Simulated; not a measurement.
# YP: one candidate of a structure search, part 2 of 3

Where does this trial cell of YP go when cell and atoms are let free?

DFT PBE, scalar-relativistic, plane waves, PAW.

## (4) Coarse relaxation, continued

The end of the coarse run is made exact in the group found at a tolerance of 0.06 Å and reduced to its primitive cell.

input.yaml reads:

```yaml
crystal:
  lattice:
    - [1.9049214924, -5.5187115652, 0.0]
    - [1.9049214924, 5.5187115652, 0.0]
    - [0.0, 0.0, 4.1941343989]
  atoms:
    - { symbol: "Y", position: [0.371562512, 0.628437488, 0.75] }
    - { symbol: "Y", position: [0.628437488, 0.371562512, 0.25] }
    - { symbol: P, position: [0.1184642205, 0.8815357795, 0.75] }
    - { symbol: P, position: [0.8815357795, 0.1184642205, 0.25] }
basis:
  ecutwfc: 420
kpoints:
  mp_grid: { grid: [6, 6, 4] }
hamiltonian:
  xc: pbe
scf:
  occupations: { method: gaussian, width: 0.1 }
  lower_state_search: "off"
output:
  forces: true
  stress: true
  eigenvalues: true
relax:
  adjacent_minimum: "off"
  f_tol: 0.04
  max_steps: 70
  cell: { stress_tol: 0.4 }
```

Run with:

```console
dft run input.yaml --threads 1 --pin off --max-ram 2560MiB --backend cpu --events-out ev --progress --plain --runs-dir out
```

Standard output:

```text
Warning: RAYON_NUM_THREADS=1 ignored (pool sized by the plan → 1); use --threads N
Engine: dft, x86_64-unknown-linux-gnu
Pseudopotentials: kind: paw
Pseudopotential: Y, paw, valence charge 11, recommended cutoff 420 eV (normal), Y.paw
Pseudopotential: P, paw, valence charge 5, recommended cutoff 420 eV (normal), P.paw
Functional definition: PBE
  parameter kappa = 0.804
  parameter beta = 0.06672455060314922
  exchange = pbe_x(kappa = kappa, mu = beta*pi^2/3)
  correlation = pbe_c(beta = beta)
Crystal: 4 atoms, lattice volume = 88.183 Å³
Basis set: ecut = 420 eV, 1711 PW (Γ), exchange–correlation on 80×80×60 points (8 copies of the dense FFT grid, shifted against one another)
Bands: 20, of which v1, the nominal top of the filled ones, is band 16 counted from 1 (15 counted from 0)
Symmetry: 8 space group operations
Space group: Cmcm (ITA 63), of the structure as read, at distance tolerance 4.5e-5 Å
k-points: 39 of 144
Non-local potential: Y, projectors of the file, l = 0: 3, l = 1: 2, l = 2: 2, l = 3: 1
Non-local potential: P, projectors of the file, l = 0: 2, l = 1: 2, l = 2: 2
PAW form: soft (Blöchl's): semilocal exchange-correlation on the pseudo side does not see the compensation charge
PAW one-centre angular grid: Y, 590 points (default); XC on 64 Gauss nodes
PAW one-centre angular grid: P, 110 points (default); XC on 64 Gauss nodes
Initial density: superposition of atomic densities (neutral atoms: chi_scale 0, normalization atom), corrected by the library's trained network
Initial wavefunctions: pseudopotential atomic-orbital guess
Functional: x = pbe(κ = 0.804, μ = 0.2195149727645171), c = pbe(β = 0.06672455060314922)
SCF iter   1: F=—  HF=-9214.358406 eV  |F-HF|=—  |Δ(HF+E_count)|=         —  Δρ=2.19e-3  dr2=3.76e-3  ethr=1.77e-3  ⟨swp⟩=6.3  Hψ=4072  notcnv=0
preconditioner: auto → Kerker (q_TF=auto, 2.304 Å⁻¹)  [metal: Δε(μ)=0.016 eV  Ē_g=6.231 eV  σ=0.100 eV  W_gap=0.09  n_scr=22 (ndim 8)  ℏωp=15.8 eV  f_vac=0.000  D(μ)=0.62/eV (n_scr^D=0)]
SCF iter   2: F=—  HF=-9214.356727 eV  |F-HF|=—  |Δ(HF+E_count)|=   1.68e-3  Δρ=1.23e-3  dr2=1.21e-3  ethr=1.18e-5  ⟨swp⟩=2.0  Hψ=1641  notcnv=0
SCF iter   3: F=—  HF=-9214.356925 eV  |F-HF|=—  |Δ(HF+E_count)|=   1.99e-4  Δρ=2.64e-4  dr2=9.97e-5  ethr=3.79e-6  ⟨swp⟩=2.5  Hψ=1194  notcnv=0
SCF iter   4: F=—  HF=-9214.356934 eV  |F-HF|=—  |Δ(HF+E_count)|=   8.87e-6  Δρ=6.80e-5  dr2=9.19e-6  ethr=3.12e-7  ⟨swp⟩=2.4  Hψ=1076  notcnv=0
SCF iter   5: F=—  HF=-9214.356933 eV  |F-HF|=—  |Δ(HF+E_count)|=   1.09e-6  Δρ=1.79e-5  dr2=4.68e-7  ethr=2.87e-8  ⟨swp⟩=2.5  Hψ=1201  notcnv=0
SCF iter   6: F=-9214.356933 eV  HF=-9214.356933 eV  |F-HF|=1.14e-9  |Δ(HF+E_count)|=   2.84e-8  Δρ=4.39e-6  dr2=1.96e-8  ethr=3.13e-10  ⟨swp⟩=7.3  Hψ=3640  notcnv=0
SCF 1 converged in 6 iterations: F = -9214.356933 eV  dr2 = 1.96e-8
relax step   1: F+E_penalty+E_count = -9214.35693314 eV  Δ(F+E_penalty+E_count) = +0.000e0 eV  max|allowed force component| = 8.020e-3 eV/Å  Δτ_max = 0.0000 Å  P = +0.064 GPa  Ω = 88.183 Å³  (6 SCF iters, dr2 threshold 1.00e-7 eV, accepted)
Crystal: 4 atoms, lattice volume = 88.303 Å³
Basis set: ecut = 420 eV, 1703 PW (Γ), exchange–correlation on 80×80×60 points (8 copies of the dense FFT grid, shifted against one another)
Initial density: handed on by an earlier stage of this run
Initial wavefunctions: those handed on with the density
iter 1 solved again at ethr=3.09e-6 eV; its pass at ethr=3.10e-3 eV (dr2=9.90e-4 eV) is discarded
SCF iter   1: F=—  HF=-9214.355632 eV  |F-HF|=—  |Δ(HF+E_count)|=         —  Δρ=9.62e-4  dr2=9.23e-4  ethr=3.09e-6  ⟨swp⟩=2.6  Hψ=5722  notcnv=0
preconditioner: auto → none  [insulator: Δε(μ)=0.131 eV  Ē_g=6.206 eV  σ=0.100 eV  W_gap=0.52  n_scr=14 (ndim 8)  ℏωp=15.8 eV  f_vac=0.000  D(μ)=0.48/eV (n_scr^D=0)  ε∞_Penn≈7.5]
SCF iter   2: F=—  HF=-9214.355503 eV  |F-HF|=—  |Δ(HF+E_count)|=   1.29e-4  Δρ=4.29e-4  dr2=1.85e-4  ethr=2.88e-6  ⟨swp⟩=2.0  Hψ=1095  notcnv=0
SCF iter   3: F=—  HF=-9214.355508 eV  |F-HF|=—  |Δ(HF+E_count)|=   4.56e-6  Δρ=2.21e-4  dr2=5.23e-5  ethr=5.77e-7  ⟨swp⟩=2.0  Hψ=1097  notcnv=0
SCF iter   4: F=—  HF=-9214.355508 eV  |F-HF|=—  |Δ(HF+E_count)|=   6.70e-7  Δρ=6.49e-5  dr2=4.52e-6  ethr=1.63e-7  ⟨swp⟩=2.0  Hψ=1030  notcnv=0
SCF iter   5: F=—  HF=-9214.355509 eV  |F-HF|=—  |Δ(HF+E_count)|=   8.15e-7  Δρ=2.42e-5  dr2=1.20e-6  ethr=1.41e-8  ⟨swp⟩=2.0  Hψ=1193  notcnv=0
SCF iter   6: F=-9214.355509 eV  HF=-9214.355509 eV  |F-HF|=4.84e-9  |Δ(HF+E_count)|=   1.25e-7  Δρ=4.42e-6  dr2=9.10e-9  ethr=1.25e-9  ⟨swp⟩=6.3  Hψ=3437  notcnv=0
SCF 2 converged in 6 iterations: F = -9214.355509 eV  dr2 = 9.10e-9
relax step   2: F+E_penalty+E_count = -9214.35550915 eV  Δ(F+E_penalty+E_count) = +1.424e-3 eV  max|allowed force component| = 5.354e-2 eV/Å  Δτ_max = 0.0025 Å  P = +0.005 GPa  Ω = 88.303 Å³  energy of the carried Pulay correction = -8.221e-6 eV  (6 SCF iters, dr2 threshold 4.00e-7 eV, rejected (line search))
Crystal: 4 atoms, lattice volume = 88.289 Å³
Basis set: ecut = 420 eV, 1719 PW (Γ), exchange–correlation on 80×80×60 points (8 copies of the dense FFT grid, shifted against one another)
iter 1 solved again at ethr=9.65e-6 eV; its pass at ethr=3.10e-3 eV (dr2=3.09e-3 eV) is discarded
SCF iter   1: F=—  HF=-9214.358615 eV  |F-HF|=—  |Δ(HF+E_count)|=         —  Δρ=1.05e-3  dr2=3.11e-3  ethr=9.65e-6  ⟨swp⟩=2.0  Hψ=5196  notcnv=0
preconditioner: auto → Kerker (q_TF=auto, 2.304 Å⁻¹)  [metal: Δε(μ)=0.045 eV  Ē_g=6.201 eV  σ=0.100 eV  W_gap=0.25  n_scr=22 (ndim 8)  ℏωp=15.8 eV  f_vac=0.000  D(μ)=0.56/eV (n_scr^D=0)]
SCF iter   2: F=—  HF=-9214.358168 eV  |F-HF|=—  |Δ(HF+E_count)|=   4.46e-4  Δρ=6.19e-4  dr2=1.20e-3  ethr=9.65e-6  ⟨swp⟩=1.2  Hψ=796  notcnv=0
SCF iter   3: F=—  HF=-9214.357871 eV  |F-HF|=—  |Δ(HF+E_count)|=   2.97e-4  Δρ=1.08e-4  dr2=3.07e-5  ethr=3.76e-6  ⟨swp⟩=2.0  Hψ=1038  notcnv=0
SCF iter   4: F=—  HF=-9214.357871 eV  |F-HF|=—  |Δ(HF+E_count)|=   4.51e-7  Δρ=4.01e-5  dr2=2.88e-6  ethr=9.58e-8  ⟨swp⟩=2.0  Hψ=1038  notcnv=0
SCF iter   5: F=—  HF=-9214.357873 eV  |F-HF|=—  |Δ(HF+E_count)|=   1.77e-6  Δρ=1.11e-5  dr2=1.08e-7  ethr=9.01e-9  ⟨swp⟩=2.1  Hψ=1263  notcnv=0
SCF iter   6: F=—  HF=-9214.357873 eV  |F-HF|=—  |Δ(HF+E_count)|=   3.97e-8  Δρ=2.36e-6  dr2=6.72e-9  ethr=3.38e-10  ⟨swp⟩=2.9  Hψ=1363  notcnv=0
SCF iter   7: F=-9214.357873 eV  HF=-9214.357873 eV  |F-HF|=5.46e-11  |Δ(HF+E_count)|=   2.51e-9  Δρ=5.59e-7  dr2=3.47e-10  ethr=8.00e-12  ⟨swp⟩=6.2  Hψ=3306  notcnv=0
SCF 3 converged in 7 iterations: F = -9214.357873 eV  dr2 = 3.47e-10
relax step   3: F+E_penalty+E_count = -9214.35787257 eV  Δ(F+E_penalty+E_count) = -9.394e-4 eV  max|allowed force component| = 6.037e-2 eV/Å  Δτ_max = 0.0093 Å  P = -0.191 GPa  Ω = 88.289 Å³  energy of the carried Pulay correction = -6.629e-6 eV  (7 SCF iters, accepted)
Crystal: 4 atoms, lattice volume = 88.141 Å³
iter 1 solved again at ethr=3.27e-6 eV; its pass at ethr=3.10e-3 eV (dr2=1.05e-3 eV) is discarded
SCF iter   1: F=—  HF=-9214.358659 eV  |F-HF|=—  |Δ(HF+E_count)|=         —  Δρ=5.87e-4  dr2=1.10e-3  ethr=3.27e-6  ⟨swp⟩=2.8  Hψ=4910  notcnv=0
preconditioner: auto → Kerker (q_TF=auto, 2.304 Å⁻¹)  [metal: Δε(μ)=0.032 eV  Ē_g=6.213 eV  σ=0.100 eV  W_gap=0.18  n_scr=22 (ndim 8)  ℏωp=15.8 eV  f_vac=0.000  D(μ)=0.57/eV (n_scr^D=0)]
SCF iter   2: F=—  HF=-9214.358486 eV  |F-HF|=—  |Δ(HF+E_count)|=   1.73e-4  Δρ=3.25e-4  dr2=3.78e-4  ethr=3.27e-6  ⟨swp⟩=1.1  Hψ=788  notcnv=0
SCF iter   3: F=—  HF=-9214.358380 eV  |F-HF|=—  |Δ(HF+E_count)|=   1.06e-4  Δρ=6.11e-5  dr2=1.53e-5  ethr=1.18e-6  ⟨swp⟩=2.0  Hψ=1014  notcnv=0
SCF iter   4: F=—  HF=-9214.358386 eV  |F-HF|=—  |Δ(HF+E_count)|=   5.44e-6  Δρ=2.21e-5  dr2=6.24e-7  ethr=4.77e-8  ⟨swp⟩=2.0  Hψ=1019  notcnv=0
SCF iter   5: F=-9214.358386 eV  HF=-9214.358386 eV  |F-HF|=7.91e-9  |Δ(HF+E_count)|=   7.63e-8  Δρ=4.27e-6  dr2=3.15e-8  ethr=7.12e-10  ⟨swp⟩=7.1  Hψ=3517  notcnv=0
SCF 4 converged in 5 iterations: F = -9214.358386 eV  dr2 = 3.15e-8
relax step   4: F+E_penalty+E_count = -9214.35838563 eV  Δ(F+E_penalty+E_count) = -5.131e-4 eV  max|allowed force component| = 7.820e-3 eV/Å  Δτ_max = 0.0054 Å  P = -0.009 GPa  Ω = 88.141 Å³  energy of the carried Pulay correction = +2.089e-6 eV  (5 SCF iters, dr2 threshold 2.28e-7 eV, accepted)
Initial wavefunctions: pseudopotential atomic-orbital guess (no wavefunctions were taken with the density)
iter 1 solved again at ethr=9.63e-8 eV; its pass at ethr=3.10e-3 eV (dr2=3.08e-5 eV) is discarded
SCF iter   1: F=—  HF=-9214.358376 eV  |F-HF|=—  |Δ(HF+E_count)|=         —  Δρ=7.68e-6  dr2=3.36e-8  ethr=9.63e-8  ⟨swp⟩=4.1  Hψ=6616  notcnv=0
preconditioner: auto → Kerker (q_TF=auto, 2.304 Å⁻¹)  [metal: Δε(μ)=0.030 eV  Ē_g=6.212 eV  σ=0.100 eV  W_gap=0.17  n_scr=22 (ndim 8)  ℏωp=15.8 eV  f_vac=0.000  D(μ)=0.57/eV (n_scr^D=0)]
SCF iter   2: F=—  HF=-9214.358383 eV  |F-HF|=—  |Δ(HF+E_count)|=   7.55e-6  Δρ=4.46e-6  dr2=1.72e-8  ethr=1.05e-10  ⟨swp⟩=2.6  Hψ=1457  notcnv=0
SCF iter   3: F=-9214.358383 eV  HF=-9214.358383 eV  |F-HF|=9.66e-10  |Δ(HF+E_count)|=   3.25e-8  Δρ=1.16e-6  dr2=1.28e-9  ethr=8.00e-12  ⟨swp⟩=4.4  Hψ=3615  notcnv=0
SCF 5 converged in 3 iterations: F = -9214.358383 eV  dr2 = 1.28e-9
relax step   5: F+E_penalty+E_count = -9214.35838314 eV  Δ(F+E_penalty+E_count) = +2.489e-6 eV  max|allowed force component| = 7.853e-3 eV/Å  Δτ_max = 0.0000 Å  P = -0.009 GPa  Ω = 88.141 Å³  stress off target by 6.18e-2 GPa  SCF on the basis re-selected at this cell (its energy is not comparable with the rows above)  (3 SCF iters)
basis re-selected at this cell: Δ(F+E_penalty+E_count) = +2.489e-6 eV, ΔP = +0.000 GPa vs the last step (what re-selecting the basis moved, of the pressure what is left beyond the Pulay correction that the steps carried, after the strain that the cell walked since its last selection, with what the two solves' SCF thresholds leave and, on support functions, any second-order correction that the steps lacked; it is no measure of the basis error at this ecutwfc). This SCF's stress stands 6.18e-2 GPa from its target on what of the cell is left free (relax.cell.stress_tol is 4.00e-1 GPa) and its largest allowed force component is 7.85e-3 eV/Å (relax.f_tol is 4.00e-2 eV/Å): within both
SCF converged after 3 iterations
Free energy (F): -9214.358383 eV
Harris-Foulkes:  -9214.358383 eV  (|F-HF|=9.66e-10)
Internal energy: -9214.355536 eV  (E = F + TS)
E sigma→0 (E₀):  -9214.356960 eV
Entropy (-TS):   -0.002847 eV (-0.712 meV/atom)
Fermi energy:    10.322944 eV
--- Per-component energies (eV) ---
  E_band       = -177.567657
  E_kinetic    = 752.560464
  E_local      = -1221.063406  (includes V_loc(G=0)·N_el)
  E_nonlocal   = 167.168184
  E_hartree    = 384.324440
  E_xc         = -472.558546
  E_vxc        = -523.554895  (∫ρ·V_xc dr)
  E_paw        = -6789.325184  (= ΣΔE_a)
  E_vpaw       = -121.327464  (= ΣTr[D̂ρ^β])
  E_aug_tail   = 0.000013  (compensation charges beyond the density's cutoff)
  E_ewald      = -2035.461501
  E_smearing   = -0.002847  (= −TS)
  E_closure    = 0.000000  (closes the sum)
  Σ components = -9214.358383   (vs F -9214.358383, Δ=0.00e0)
--- Forces (eV/Å), atoms counted from 1 ---
  atom   1  Y      0.00000000    -0.00149316     0.00000000
  atom   2  Y      0.00000000     0.00149316     0.00000000
  atom   3  P      0.00000000     0.00785322     0.00000000
  atom   4  P      0.00000000    -0.00785322     0.00000000
  max |Σ_I F_I| component: 0.00e0 eV/Å
--- Stress (GPa, compression-positive) ---
       -0.027301       0.000000       0.000000
        0.000000       0.061799       0.000000
        0.000000       0.000000      -0.060191
  P = ⅓ Tr σ = -0.0086 GPa (-0.086 kbar)
--- Band table (eV; the first three rows and the last of 39) ---
  k-point 0: bands = ["-32.1962", "-32.1524", "-12.4243", "-12.2677", "-12.1013", "-12.0958", "-12.0945", "-12.0819", "-0.6450", "0.8537", "6.9924", "8.5723", "9.3866", "9.4727", "9.8667", "10.3460", "10.5202", "10.6227", "11.0695", "12.6946"]
  k-point 1: bands = ["-32.1882", "-32.1572", "-12.3749", "-12.2959", "-12.1707", "-12.1271", "-12.0954", "-12.0906", "-0.1730", "1.0215", "6.9958", "7.1514", "8.3403", "8.7865", "8.9629", "9.0230", "11.0858", "11.6496", "12.5891", "13.0556"]
  k-point 2: bands = ["-32.1712", "-32.1712", "-12.3027", "-12.3027", "-12.2302", "-12.2302", "-12.0881", "-12.0881", "0.7652", "0.7652", "6.5745", "6.5745", "7.8829", "7.8829", "8.3621", "8.3621", "12.7554", "12.7554", "13.2862", "13.2862"]
  k-point 38: bands = ["-32.1711", "-32.1711", "-12.4441", "-12.4441", "-12.0887", "-12.0887", "-12.0885", "-12.0885", "1.0196", "1.0196", "5.4446", "5.4446", "8.5147", "8.5147", "8.5798", "8.5798", "12.8833", "12.8833", "13.1354", "13.1354"]
--- Relaxed structure (4 steps of the walk, 3 accepted, 1 SCFs on fresh bases) ---
  F+E_penalty+E_count = -9214.35838314 eV   max|allowed force component| = 7.853e-3 eV/Å   (the final SCF, on the basis selected at the relaxed cell)
  cell:  # Å, volume = 88.1408 Å³
    - [1.8946111746670207, -5.51201366463506, 0.0]
    - [1.8946111746670207, 5.51201366463506, 0.0]
    - [0.0, 0.0, 4.22004017479431]
  atoms:
    - { symbol: Y, position: [0.3719176227853742, 0.6280823772146257, 0.75] }
    - { symbol: Y, position: [0.6280823772146257, 0.3719176227853742, 0.25] }
    - { symbol: P, position: [0.11828510273012771, 0.8817148972698722, 0.75] }
    - { symbol: P, position: [0.8817148972698722, 0.11828510273012771, 0.25] }
```

It took 19 s on 1 thread of Intel Xeon Platinum 8488C (Sapphire Rapids), shared host; peak memory 0.46 GiB.

Relaxation path:

| step | energy from step 1 (eV/cell) | largest force component (eV/Å) | pressure (GPa) | volume (Å³) |
| --- | --- | --- | --- | --- |
| 1 | 0.0000 | 0.0080 | 0.06 | 88.18 |
| 2 | 0.0014 | 0.0535 | 0.01 | 88.30 |
| 3 | -0.0009 | 0.0604 | -0.19 | 88.29 |
| 4 | -0.0015 | 0.0078 | -0.01 | 88.14 |
| 5 | -0.0015 | 0.0079 | -0.01 | 88.14 |

Step 1 is the start. Step 5 repeats the geometry before it on a plane-wave basis chosen anew for that cell, so its energy need not be comparable with the rows above. Step 2 was tried and not accepted.

Lengths and angles in the start's conventional setting:

|  | before | after | change |
| --- | --- | --- | --- |
| a (Å) | 3.810 | 3.789 | -0.5 % |
| b (Å) | 11.037 | 11.024 | -0.1 % |
| c (Å) | 4.194 | 4.220 | +0.6 % |
| volume (Å³/atom) | 22.05 | 22.04 | 0.0 % |
| shortest distance (Å) | 2.794 | 2.796 | +0.1 % |
| space group (0.01 Å) | Cmcm | Cmcm | same |

The run keeps the 8 symmetry operations of the start, so it could not have lowered the symmetry.

(Continued in part 3 of 3.)
